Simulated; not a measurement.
# Ge2Pt3: a trial structure relaxed, part 4 of 4

Aim: relax Ge2Pt3 from this start, structure listed in a database for this formula (Pnma, No. 62), and see where it ends.

DFT PBE, scalar-relativistic, plane waves, PAW. Earlier steps stand in the parts before.

## 5. Changed: mixing.algorithm msr1, mixing.beta 0.7, lower_state_search standard

input.yaml

```yaml
crystal:
  lattice:
    - [12.3897405804, 0.0, 0.0]
    - [0.0, 7.6437526337, 0.0]
    - [0.0, 0.0, 6.987371817]
  atoms:
    - { symbol: Ge, position: [0.0062532573, 0.75, 0.8727061765] }
    - { symbol: Ge, position: [0.4937467427, 0.25, 0.3727061765] }
    - { symbol: Ge, position: [0.9937467427, 0.25, 0.1272938235] }
    - { symbol: Ge, position: [0.5062532573, 0.75, 0.6272938235] }
    - { symbol: Ge, position: [0.0092909133, 0.75, 0.3789185019] }
    - { symbol: Ge, position: [0.4907090867, 0.25, 0.8789185019] }
    - { symbol: Ge, position: [0.9907090867, 0.25, 0.6210814981] }
    - { symbol: Ge, position: [0.5092909133, 0.75, 0.1210814981] }
    - { symbol: Ge, position: [0.2539808937, 0.4740452854, 0.625626435] }
    - { symbol: Ge, position: [0.2460191063, 0.5259547146, 0.125626435] }
    - { symbol: Ge, position: [0.7460191063, 0.9740452854, 0.374373565] }
    - { symbol: Ge, position: [0.7539808937, 0.0259547146, 0.874373565] }
    - { symbol: Ge, position: [0.7460191063, 0.5259547146, 0.374373565] }
    - { symbol: Ge, position: [0.7539808937, 0.4740452854, 0.874373565] }
    - { symbol: Ge, position: [0.2539808937, 0.0259547146, 0.625626435] }
    - { symbol: Ge, position: [0.2460191063, 0.9740452854, 0.125626435] }
    - { symbol: Pt, position: [0.2156829854, 0.75, 0.8468336817] }
    - { symbol: Pt, position: [0.2843170146, 0.25, 0.3468336817] }
    - { symbol: Pt, position: [0.7843170146, 0.25, 0.1531663183] }
    - { symbol: Pt, position: [0.7156829854, 0.75, 0.6531663183] }
    - { symbol: Pt, position: [0.2177614962, 0.75, 0.4085145503] }
    - { symbol: Pt, position: [0.2822385038, 0.25, 0.9085145503] }
    - { symbol: Pt, position: [0.7822385038, 0.25, 0.5914854497] }
    - { symbol: Pt, position: [0.7177614962, 0.75, 0.0914854497] }
    - { symbol: Pt, position: [0.0885047282, 0.0595235596, 0.8722017262] }
    - { symbol: Pt, position: [0.4114952718, 0.9404764404, 0.3722017262] }
    - { symbol: Pt, position: [0.9114952718, 0.5595235596, 0.1277982738] }
    - { symbol: Pt, position: [0.5885047282, 0.4404764404, 0.6277982738] }
    - { symbol: Pt, position: [0.9114952718, 0.9404764404, 0.1277982738] }
    - { symbol: Pt, position: [0.5885047282, 0.0595235596, 0.6277982738] }
    - { symbol: Pt, position: [0.0885047282, 0.4404764404, 0.8722017262] }
    - { symbol: Pt, position: [0.4114952718, 0.5595235596, 0.3722017262] }
    - { symbol: Pt, position: [0.0911030821, 0.0583625225, 0.3762071027] }
    - { symbol: Pt, position: [0.4088969179, 0.9416374775, 0.8762071027] }
    - { symbol: Pt, position: [0.9088969179, 0.5583625225, 0.6237928973] }
    - { symbol: Pt, position: [0.5911030821, 0.4416374775, 0.1237928973] }
    - { symbol: Pt, position: [0.9088969179, 0.9416374775, 0.6237928973] }
    - { symbol: Pt, position: [0.5911030821, 0.0583625225, 0.1237928973] }
    - { symbol: Pt, position: [0.0911030821, 0.4416374775, 0.3762071027] }
    - { symbol: Pt, position: [0.4088969179, 0.5583625225, 0.8762071027] }
basis:
  ecutwfc: 420
kpoints:
  mp_grid: { grid: [4, 6, 6] }
hamiltonian:
  xc: pbe
scf:
  occupations: { method: gaussian, width: 0.1 }
  mixing: { algorithm: msr1, beta: 0.7 }
  lower_state_search: standard
output:
  forces: true
  eigenvalues: true
  stress: true
```

Command:

```bash
$ dft run input.yaml --threads 8 --pin off --max-ram 20480MiB --backend cpu --events-out ev --progress --plain --runs-dir out
```

The program printed, shortened:

```text
Warning: RAYON_NUM_THREADS=8 ignored (pool sized by the plan → 8); use --threads N
[...]
Pseudopotentials: kind: paw
Pseudopotential: Ge, paw, valence charge 14, recommended cutoff 420 eV (normal), Ge.paw
Pseudopotential: Pt, paw, valence charge 18, recommended cutoff 420 eV (normal), Pt.paw
Functional definition: PBE
[...]
Crystal: 40 atoms, lattice volume = 661.733 Å³
[...]
  atom   5  Ge    -0.00030661    -0.00000000    -0.00035087
  atom   6  Ge     0.00030661     0.00000000    -0.00035087
  atom   7  Ge     0.00030661     0.00000000     0.00035087
  atom   8  Ge    -0.00030661    -0.00000000     0.00035087
[...]
--- Stress (GPa, compression-positive) ---
       -0.007038       0.000000       0.000000
        0.000000      -0.002684       0.000000
        0.000000       0.000000      -0.002093
  P = ⅓ Tr σ = -0.0039 GPa (-0.039 kbar)
--- Band table (eV; the first three rows and the last of 48) ---
[...]
```

It took 3.4 min on 8 threads of Arm Neoverse V1, shared host; peak memory 13 GiB.

```csv
run,ending,energy change,pressure (GPa),gap (eV),force (eV/Å),cycles,time
step 4,converged,0,0.0,0.00,0.00,-,27 min
variant,converged,0.0 meV/atom,0.0,0.00,0.00,9,3.4 min
```

The changed input (mixing and search for lower states) leaves the energy the same to the digits printed.

## 6. Results

The summary covers parts 1 to 4. Changes of volume or cell count from the first structure of part 1.

Formation energies count from the elements, computed with the same settings in runs not shown here.

```
                          quantity                                                                       value
                              cell  a = 12.390 Å, b = 7.644 Å, c = 6.987 Å, α = 90.00°, β = 90.00°, γ = 90.00°
                       space group                                                               Pnma (No. 62)
                            volume                                                               16.54 Å³/atom
                   gap on the mesh                                                                none (metal)
formation energy from the elements                                                              -0.425 eV/atom
```

What this shows: The space group stayed Pnma, and from the first guess the volume went from 16.12 to 16.54 Å³/atom. With -0.42 eV/atom it lies under the elements, which doesn't yet make it stable against other compounds of them. Spin-orbit coupling is left out for Pt.
